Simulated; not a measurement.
# CrB4: further runs on a relaxed guess, part 3 of 3

The task, for CrB4: see whether it has a gap, which orbitals make up the states near it and how charge is shared, tighten the relaxation, compute its phonons and see how the gap depends on the functional.

DFT PBE, scalar-relativistic, plane waves, PAW.

## Step 5: Level of theory: r2SCAN

Input file input.yaml:

```yaml
crystal:
  lattice:
    - [-1.4257668312, 2.372746744, 2.7418216327]
    - [1.4257668312, -2.372746744, 2.7418216327]
    - [1.4257668312, 2.372746744, -2.7418216327]
  atoms:
    - { symbol: Cr, position: [0.0, 0.0, 0.0] }
    - { symbol: B, position: [0.8533752923, 0.6577952467, 0.1955800456] }
    - { symbol: B, position: [0.1466247077, 0.3422047533, 0.8044199544] }
    - { symbol: B, position: [0.5377847988, 0.3422047533, 0.1955800456] }
    - { symbol: B, position: [0.4622152012, 0.6577952467, 0.8044199544] }
basis:
  ecutwfc: 500
kpoints:
  mp_grid: { grid: [16, 16, 16] }
  band_path:
    path:
      - [[0.0, 0.0, 0.0], [0.5, 0.5, -0.5], [0.31760186, 0.68239814, -0.31760186]]
      - [[-0.31760186, 0.31760186, 0.31760186], [0.0, 0.0, 0.0], [0.43722523, -0.43722523, 0.43722523]]
      - [[0.56277477, 0.43722523, -0.43722523], [0.5, 0.5, -0.5]]
      - [[0.0, 0.0, 0.0], [0.0, 0.5, 0.0], [0.25, 0.25, 0.25], [0.5, 0.0, 0.0], [0.0, 0.0, 0.0], [0.0, 0.0, 0.5], [0.25, 0.25, 0.25]]
    npoints: 14
hamiltonian:
  xc: r2scan
scf:
  occupations: { method: gaussian, width: 0.1 }
  n_extra_bands: 12
output:
  forces: true
  stress: true
  eigenvalues: true
  populations: true
  dos: { projected: true, de: 0.02, nscf_kmesh: { grid: [20, 20, 20] } }
  bader: true
  write_density: true
  write_potential: true
  elf: true
  volumetric_format: npy
```

Launch:

```
> dft run input.yaml --threads 1 --pin off --max-ram 2560MiB --backend cpu --events-out ev --progress --plain --runs-dir out
```

Standard output:

```text
Warning: RAYON_NUM_THREADS=1 ignored (pool sized by the plan → 1); use --threads N
scf.n_extra_bands = 12 over 13 filled bands (N_el = 26.0): the run solves 25 bands
Engine: dft, x86_64-unknown-linux-gnu
Pseudopotentials: kind: paw
Pseudopotential: Cr, paw, valence charge 14, recommended cutoff 500 eV (meta_gga), Cr.paw
Pseudopotential: B, paw, valence charge 3, recommended cutoff 500 eV (meta_gga), B.paw
Functional definition: r2SCAN
  parameter k0 = 0.174
  parameter k1 = 0.065
  parameter a1 = 4.9479
  exchange = r2scan_x(k0 = k0, k1 = k1, a1 = a1)
  correlation = r2scan_c
Crystal: 5 atoms, lattice volume = 37.102 Å³
Basis set: ecut = 500 eV, 925 PW (Γ), exchange–correlation on 120×120×120 points (64 copies of the dense FFT grid, shifted against one another)
Bands: 25, of which v1, the nominal top of the filled ones, is band 13 counted from 1 (12 counted from 0)
Symmetry: 8 space group operations
Space group: Immm (ITA 71), of the structure as read, at distance tolerance 3.3e-5 Å
k-points: 621 of 4096
Non-local potential: Cr, projectors of the file, l = 0: 3, l = 1: 2, l = 2: 3, l = 3: 1
Non-local potential: B, projectors of the file, l = 0: 2, l = 1: 2, l = 2: 1
PAW form: soft (Blöchl's): semilocal exchange-correlation on the pseudo side does not see the compensation charge
PAW frozen core: Cr, regenerated for the run's functional (the file was generated under x = pbe(κ = 0.804, μ = 0.2195149727645171), c = pbe(β = 0.06672455060314922))
PAW frozen core: B, regenerated for the run's functional (the file was generated under x = pbe(κ = 0.804, μ = 0.2195149727645171), c = pbe(β = 0.06672455060314922))
PAW one-centre angular grid: Cr, 590 points (default); XC on 160 Gauss nodes
PAW one-centre angular grid: B, 302 points (default); XC on 160 Gauss nodes
Initial density: superposition of atomic densities (neutral atoms: chi_scale 0, normalization atom), corrected by the library's trained network
Initial wavefunctions: pseudopotential atomic-orbital guess
Functional: x = r2scan, c = r2scan; τ floored in thin density (d = 2e-4 eV/Å³)
SCF iter   1: F=—  HF=-4010.147697 eV  |F-HF|=—  |Δ(HF+E_count)|=         —  Δρ=1.36e-2  dr2=7.33e-2  dr2_τ=4.54e-1  ethr=1.77e-3  ⟨swp⟩=5.5  Hψ=71793  notcnv=0  defer=152
preconditioner: auto → Kerker (q_TF=auto, 2.571 Å⁻¹)  [metal: Δε(μ)=0.021 eV  Ē_g=14.005 eV  σ=0.100 eV  W_gap=0.12  n_scr=14 (ndim 8)  ℏωp=25.9 eV  f_vac=0.000  D(μ)=0.41/eV (n_scr^D=0)]
SCF iter   2: F=—  HF=-4010.244248 eV  |F-HF|=—  |Δ(HF+E_count)|=   9.66e-2  Δρ=8.93e-3  dr2=1.63e-2  dr2_τ=1.77e-3  ethr=2.82e-4  ⟨swp⟩=2.0  Hψ=29789  notcnv=0  defer=3745
SCF iter   3: F=—  HF=-4010.243566 eV  |F-HF|=—  |Δ(HF+E_count)|=   6.82e-4  Δρ=6.34e-3  dr2=1.69e-2  dr2_τ=2.71e-4  ethr=6.25e-5  ⟨swp⟩=2.2  Hψ=22449  notcnv=0  defer=3745
SCF iter   4: F=—  HF=-4010.242153 eV  |F-HF|=—  |Δ(HF+E_count)|=   1.41e-3  Δρ=1.60e-3  dr2=8.56e-4  dr2_τ=5.47e-5  ethr=6.25e-5  ⟨swp⟩=1.6  Hψ=12632  notcnv=0  defer=3745
SCF iter   5: F=—  HF=-4010.242147 eV  |F-HF|=—  |Δ(HF+E_count)|=   6.11e-6  Δρ=5.21e-4  dr2=6.09e-5  dr2_τ=1.79e-6  ethr=3.29e-6  ⟨swp⟩=1.4  Hψ=12465  notcnv=0  defer=3745
SCF iter   6: F=—  HF=-4010.242152 eV  |F-HF|=—  |Δ(HF+E_count)|=   5.05e-6  Δρ=1.44e-4  dr2=5.92e-6  dr2_τ=2.42e-7  ethr=2.34e-7  ⟨swp⟩=2.4  Hψ=17878  notcnv=0  defer=3745
SCF iter   7: F=—  HF=-4010.242155 eV  |F-HF|=—  |Δ(HF+E_count)|=   3.03e-6  Δρ=4.16e-5  dr2=6.96e-7  dr2_τ=2.01e-8  ethr=2.28e-8  ⟨swp⟩=2.2  Hψ=16812  notcnv=0  defer=3745
SCF iter   8: F=—  HF=-4010.242155 eV  |F-HF|=—  |Δ(HF+E_count)|=   1.59e-7  Δρ=1.82e-5  dr2=1.42e-7  dr2_τ=4.56e-9  ethr=2.68e-9  ⟨swp⟩=2.1  Hψ=16599  notcnv=0  defer=3745
SCF iter   9: F=-4010.242155 eV  HF=-4010.242155 eV  |F-HF|=1.07e-8  |Δ(HF+E_count)|=   6.57e-9  Δρ=5.83e-6  dr2=1.32e-8  dr2_τ=2.49e-10  ethr=3.85e-10  ⟨swp⟩=11.9  Hψ=89633  notcnv=0
SCF 1 converged in 9 iterations: F = -4010.242155 eV  dr2 = 1.32e-8
NSCF: frozen V_eff on 158 k-points
NSCF: frozen V_eff on 1166 k-points
SCF converged after 9 iterations
Free energy (F): -4010.242155 eV
Harris-Foulkes:  -4010.242155 eV  (|F-HF|=1.07e-8)
Internal energy: -4010.239850 eV  (E = F + TS)
E sigma→0 (E₀):  -4010.241003 eV
Entropy (-TS):   -0.002305 eV (-0.461 meV/atom)
Fermi energy:    13.755707 eV
--- Per-component energies (eV) ---
  E_band       = -164.775892
  E_kinetic    = 542.241744
  E_local      = -1793.203202  (includes V_loc(G=0)·N_el)
  E_nonlocal   = 122.982153
  E_hartree    = 785.072159
  E_xc         = -265.501084
  E_vxc        = -368.832609  (∫ρ·V_xc dr)
  E_paw        = -1522.883881  (= ΣΔE_a)
  E_vpaw       = -258.760236  (= ΣTr[D̂ρ^β])
  E_aug_tail   = 0.000213  (compensation charges beyond the density's cutoff)
  E_vtau       = 20.645908  (kinetic-family band-sum trace: ∫τ·v_τ [+ j·A + Jᵃ·Aᵃ] dr)
  E_ewald      = -1878.601857
  E_core_change = -0.346096  (= ΣΔE_core)
  E_smearing   = -0.002305  (= −TS)
  E_closure    = 0.000000  (closes the sum)
  Σ components = -4010.242155   (vs F -4010.242155, Δ=0.00e0)
--- Forces (eV/Å), atoms counted from 1 ---
  atom   1  Cr     0.00000000     0.00000000     0.00000000
  atom   2  B     -0.00000000     0.03215982    -0.01085541
  atom   3  B      0.00000000    -0.03215982     0.01085541
  atom   4  B      0.00000000     0.03215982     0.01085541
  atom   5  B     -0.00000000    -0.03215982    -0.01085541
  max |Σ_I F_I| component: 2.78e-17 eV/Å
--- Stress (GPa, compression-positive) ---
       -1.384559       0.000000       0.000000
        0.000000      -1.978080      -0.000000
        0.000000      -0.000000      -4.331992
  P = ⅓ Tr σ = -2.5649 GPa (-25.649 kbar)
--- Band table (eV; the first three rows and the last of 621) ---
  k-point 0: bands = ["-60.7190", "-30.8923", "-30.8794", "-30.8730", "-1.7650", "5.0462", "7.4090", "8.3317", "8.6236", "9.2004", "11.0211", "11.2200", "12.9729", "17.1952", "17.9084", "18.4164", "18.4633", "18.6514", "19.0980", "20.1132", "21.6785", "24.7880", "25.9388", "28.0354", "29.6372"]
  k-point 1: bands = ["-60.7183", "-30.8915", "-30.8805", "-30.8789", "-1.6782", "5.0290", "7.2191", "8.4577", "8.6639", "9.3914", "10.9472", "11.0526", "12.8681", "17.0518", "17.5458", "18.0929", "18.1660", "19.0094", "19.2997", "20.2983", "22.1897", "24.8284", "26.1404", "27.9989", "29.3951"]
  k-point 2: bands = ["-60.7163", "-30.9017", "-30.8892", "-30.8773", "-1.4199", "4.9961", "6.8228", "8.7704", "8.8127", "9.7527", "10.5897", "10.7102", "12.6126", "16.4872", "17.3183", "17.4309", "17.7326", "19.5106", "19.5953", "20.5850", "23.4161", "25.1150", "26.1504", "28.5569", "28.8952"]
  k-point 620: bands = ["-60.7183", "-30.9018", "-30.8946", "-30.8767", "2.1282", "2.2378", "3.5461", "5.1301", "11.3659", "11.4963", "11.9606", "13.0618", "13.7397", "13.8432", "14.4844", "16.7458", "17.1452", "22.5138", "23.6280", "24.5316", "25.2214", "25.5180", "26.1739", "27.4552", "27.9318"]
--- Löwdin populations: 5 sites ---
  site symbol       q [e]
     0     Cr     13.3974
     1      B      3.1295
     2      B      3.1295
     3      B      3.1295
     4      B      3.1295
  spilling = 0.003253 (of n_electrons = 26.000000)
--- Bader charges: 5 sites ---
  site symbol  charge [e]  shift [e]
     0     Cr      0.9974     0.0032
     1      B     -0.2493     0.0008
     2      B     -0.2494     0.0008
     3      B     -0.2494     0.0008
     4      B     -0.2493     0.0008
  estimated error of the sums over rays = 8.3e-4 e
```

Run time: 89 s. Hardware: 1 thread of AMD EPYC 9R45 (Zen 5), shared host; peak memory 1.2 GiB.

Per atom:

| atom | Löwdin electrons | Bader charge (e) | Bader volume (Å³) |
| --- | --- | --- | --- |
| Cr1 | 13.40 | +1.00 | 7.8 |
| B2 | 3.13 | -0.25 | 7.3 |
| B3 | 3.13 | -0.25 | 7.3 |
| B4 | 3.13 | -0.25 | 7.3 |
| B5 | 3.13 | -0.25 | 7.3 |

From bands.tsv, the levels nearest the Fermi level at the path's corners, in eV from the Fermi level:

```
point  band 10  band 11  band 12  band 13  band 14  band 15  band 16  band 17
    Γ    -4.55    -2.73    -2.54    -0.78     3.44     4.15     4.66     4.71
    X    -2.26    -1.79    -0.69    -0.02     0.09     0.73     2.99     3.39
   F2    -4.07    -3.43    -2.24    -0.22     1.17     1.77     2.52     2.92
   Σ0    -4.07    -3.43    -2.24    -0.22     1.17     1.77     2.52     2.92
    Γ    -4.55    -2.73    -2.54    -0.78     3.44     4.15     4.66     4.71
   Y0    -2.40    -1.81    -0.45    -0.27    -0.16     1.19     3.06     3.27
   U0    -2.40    -1.81    -0.45    -0.27    -0.16     1.19     3.06     3.27
    X    -2.26    -1.79    -0.69    -0.02     0.09     0.73     2.99     3.39
    Γ    -4.55    -2.73    -2.54    -0.78     3.44     4.15     4.66     4.71
    R    -4.75    -4.30    -3.89    -2.01     1.69     3.11     3.13     3.57
    W    -4.26    -3.50    -2.87    -1.34     1.55     1.56     3.38     4.51
    S    -3.17    -2.98    -2.03    -0.20     0.15     2.81     3.85     4.14
    Γ    -4.55    -2.73    -2.54    -0.78     3.44     4.15     4.66     4.71
    T    -4.76    -4.59    -1.85    -0.47     0.95     1.77     3.00     4.74
    W    -4.26    -3.50    -2.87    -1.34     1.55     1.56     3.38     4.51
```

States per cell in windows of 1 eV, from dos.tsv and pdos.tsv (zero at the Fermi level):

```
from  to  total  Cr 3d  B 2s  B 2p
  -8  -7   0.89   0.14  0.17  0.57
  -7  -6   1.24   0.22  0.18  0.82
  -6  -5   1.57   0.32  0.14  1.08
  -5  -4   2.27   0.55  0.11  1.58
  -4  -3   2.39   0.67  0.07  1.61
  -3  -2   1.74   0.82  0.03  0.88
  -2  -1   1.58   1.14  0.02  0.40
  -1   0   1.15   0.88  0.01  0.25
   0   1   0.66   0.41  0.01  0.23
   1   2   1.70   1.05  0.05  0.59
   2   3   2.30   1.12  0.18  0.98
   3   4   2.92   1.32  0.27  1.30
   4   5   0.41   0.18  0.04  0.18
   5   6   0.42   0.07  0.08  0.23
```

Below -8 eV lie 13 or so more states.

Axes a, b and c in the maps are those of this run's conventional cell (a, b, c = 2.852, 4.745, 5.484 Å).

Density in a lattice plane of the grid's cell (edges 4.75 and 5.48 Å, at 0.000 of the third edge), which holds Cr and B.

Ten even steps from '0' (0.06 e/Å³) to '9' (22.73 e/Å³):
```
65200000000000000025
21000000000000000001
00000000000000000000
00000000000000000000
00000000000000000000
00000000000000000000
00000000000000000000
00000000000000000000
00000000000000000000
00000000000000000000
00000000000000000000
00000000000000000000
00000000000000000000
00000000000000000000
00000000000000000000
00000000000000000000
00000000000000000000
21000000000000000001
65200000000000000025
97310000000000000137
```
Columns run along the first of these edges and rows up along the second, over one cell in 20 and 20 even steps from the bottom left corner. Atoms in the plane (fractional): Cr at (0.00, 0.00), B at (0.20, 0.66), B at (0.80, 0.34), B at (0.20, 0.34), B at (0.80, 0.66).

ELF in the same plane.

Ten even steps from ' ' (0.00) to '@' (0.95):
```
@@%%**--..::::..          ..::::..--**%%
**++--..::----..          ..----::..--++
::::::--==++==::..      ..::==++==--::::
--==++******++--..      ..--++******++==
######++====++==::..  ..::==++====++####
%%%%++..  ..--==--::..::--==--..  ..++%%
%%##--      ::====--::--====::      --##
####==::..--++**++--::--++**++--..::==##
********######**++------++**######******
****##%%%%@@%%##++------++##%%@@%%%%##**
********######**++------++**######******
####==::..--++**++--::--++**++--..::==##
%%##--      ::====--::--====::      --##
%%%%++..  ..--==--::..::--==--..  ..++%%
######++====++==::..  ..::==++====++####
--==++******++--..      ..--++******++==
::::::--==++==::..      ..::==++==--::::
**++--..::----..          ..----::..--++
@@%%**--..::::..          ..::::..--**%%
@@@@%%==........          ........==%%@@
```
Columns run along the first of these edges and rows up along the second, over one cell in 20 and 20 even steps from the bottom left corner. Atoms in the plane (fractional): Cr at (0.00, 0.00), B at (0.20, 0.66), B at (0.80, 0.34), B at (0.20, 0.34), B at (0.80, 0.66).

Both are smooth fields of the valence electrons: close to the nuclei they are not physical.

Outside the cores ELF peaks at 0.86 on the B–B line, 0.9 Å from B.

## Step 6: A further run, with the input changed

Input file input.yaml:

```yaml
crystal:
  lattice:
    - [-1.4257668312, 2.372746744, 2.7418216327]
    - [1.4257668312, -2.372746744, 2.7418216327]
    - [1.4257668312, 2.372746744, -2.7418216327]
  atoms:
    - { symbol: Cr, position: [0.0, 0.0, 0.0] }
    - { symbol: B, position: [0.8533752923, 0.6577952467, 0.1955800456] }
    - { symbol: B, position: [0.1466247077, 0.3422047533, 0.8044199544] }
    - { symbol: B, position: [0.5377847988, 0.3422047533, 0.1955800456] }
    - { symbol: B, position: [0.4622152012, 0.6577952467, 0.8044199544] }
basis:
  ecutwfc: 500
kpoints:
  mp_grid: { grid: [16, 16, 16] }
hamiltonian:
  xc: r2scan
scf:
  occupations: { method: fixed }
  max_iter: 50
output:
  forces: true
  eigenvalues: true
  stress: true
```

Launch:

```
> dft run input.yaml --threads 1 --pin off --max-ram 2560MiB --backend cpu --events-out ev --progress --plain --runs-dir out
```

Standard output, cut to the lines that bear on the results:

```text
Warning: RAYON_NUM_THREADS=1 ignored (pool sized by the plan → 1); use --threads N
[...]
[... 4 set-up lines as earlier in the session ...]
[...]
Crystal: 5 atoms, lattice volume = 37.102 Å³
[...]
  atom   5  B     -0.00000000    -0.00273005    -0.01902522
[...]
--- Stress (GPa, compression-positive) ---
       -1.748768       0.000000       0.000000
        0.000000      -1.740834      -0.000000
        0.000000      -0.000000      -4.129886
  P = ⅓ Tr σ = -2.5398 GPa (-25.398 kbar)
--- Band table (eV; the first three rows and the last of 621) ---
  k-point 0: bands = ["-60.7104", "-30.8837", "-30.8709", "-30.8658", "-1.7655", "5.0459", "7.4074", "8.3332", "8.6255", "9.2007", "11.0234", "11.2216", "12.9739", "17.2060", "17.9109", "18.4191", "18.4638", "18.6510"]
[...]
```

Wall time 24 s (1 thread of AMD EPYC 9R45 (Zen 5), shared host); peak memory 0.84 GiB.

## Step 7: Can this result be trusted?

This run ends as converged, with warnings (band overlap at count, metallic iterate). Convergence says nothing about whether the input makes sense.

Look at the input: scf.occupations.method is fixed; scf.occupations.width is missing. What could go wrong: fixed occupations where they can't hold. The run converged, but that does not make its result sound.

To undo it: set scf.occupations.method to gaussian and scf.occupations.width to 0.1.

| run | ending | energy change | pressure (GPa) | gap (eV) | force (eV/Å) | cycles | time |
| --- | --- | --- | --- | --- | --- | --- | --- |
| step 5 | converged | 0 | -2.6 | 0.00 | 0.03 | 9 | 89 s |
| altered | converged | +1.1 meV/atom (σ→0) | -2.5 | 0.00 | 0.02 | 8 | 24 s |

Changing the smearing moves the energy by +1.1 meV/atom (σ→0 values).

## Step 8: The levels side by side

| level | gap (eV) | pressure (GPa) | CPU time | against the first |
| --- | --- | --- | --- | --- |
| PBE | 0.00 | 0.0 | 61 s | × 1 |
| r2SCAN | 0.00 | -2.6 | 89 s | × 1.5 |

All at the geometry relaxed with the first.

## Step 9: Results

What follows sums up all 3 parts.

```
                          quantity                 value
                               gap          none (metal)
         states at the Fermi level  0.45 per eV per cell
                     Bader charges   Cr +0.93, B -0.23 e
                optical modes at Γ       395 to 935 cm⁻¹
                      gap (r2SCAN)          none (metal)
states at the Fermi level (r2SCAN)  0.38 per eV per cell
            Bader charges (r2SCAN)   Cr +1.00, B -0.25 e
```

Bands cross the Fermi level: a metal at this level of theory. Of the projected weight within 0.25 eV of the Fermi level, the largest part is Cr 3d (66 %) and B 2p (33 %). Bader charges reach 0.9 e, so charge transfer in this metal is moderate. All optical modes at Γ are real, so no distortion that keeps the cell lowers the energy to second order; that says nothing of other wave vectors. All levels find a metal. At this fixed cell r2SCAN gives -2.6 GPa, so it would relax to a smaller volume. Spin polarisation is off in the runs that give these values; a magnetic solution could lie lower. For a metal these values are sensitive to the k mesh.
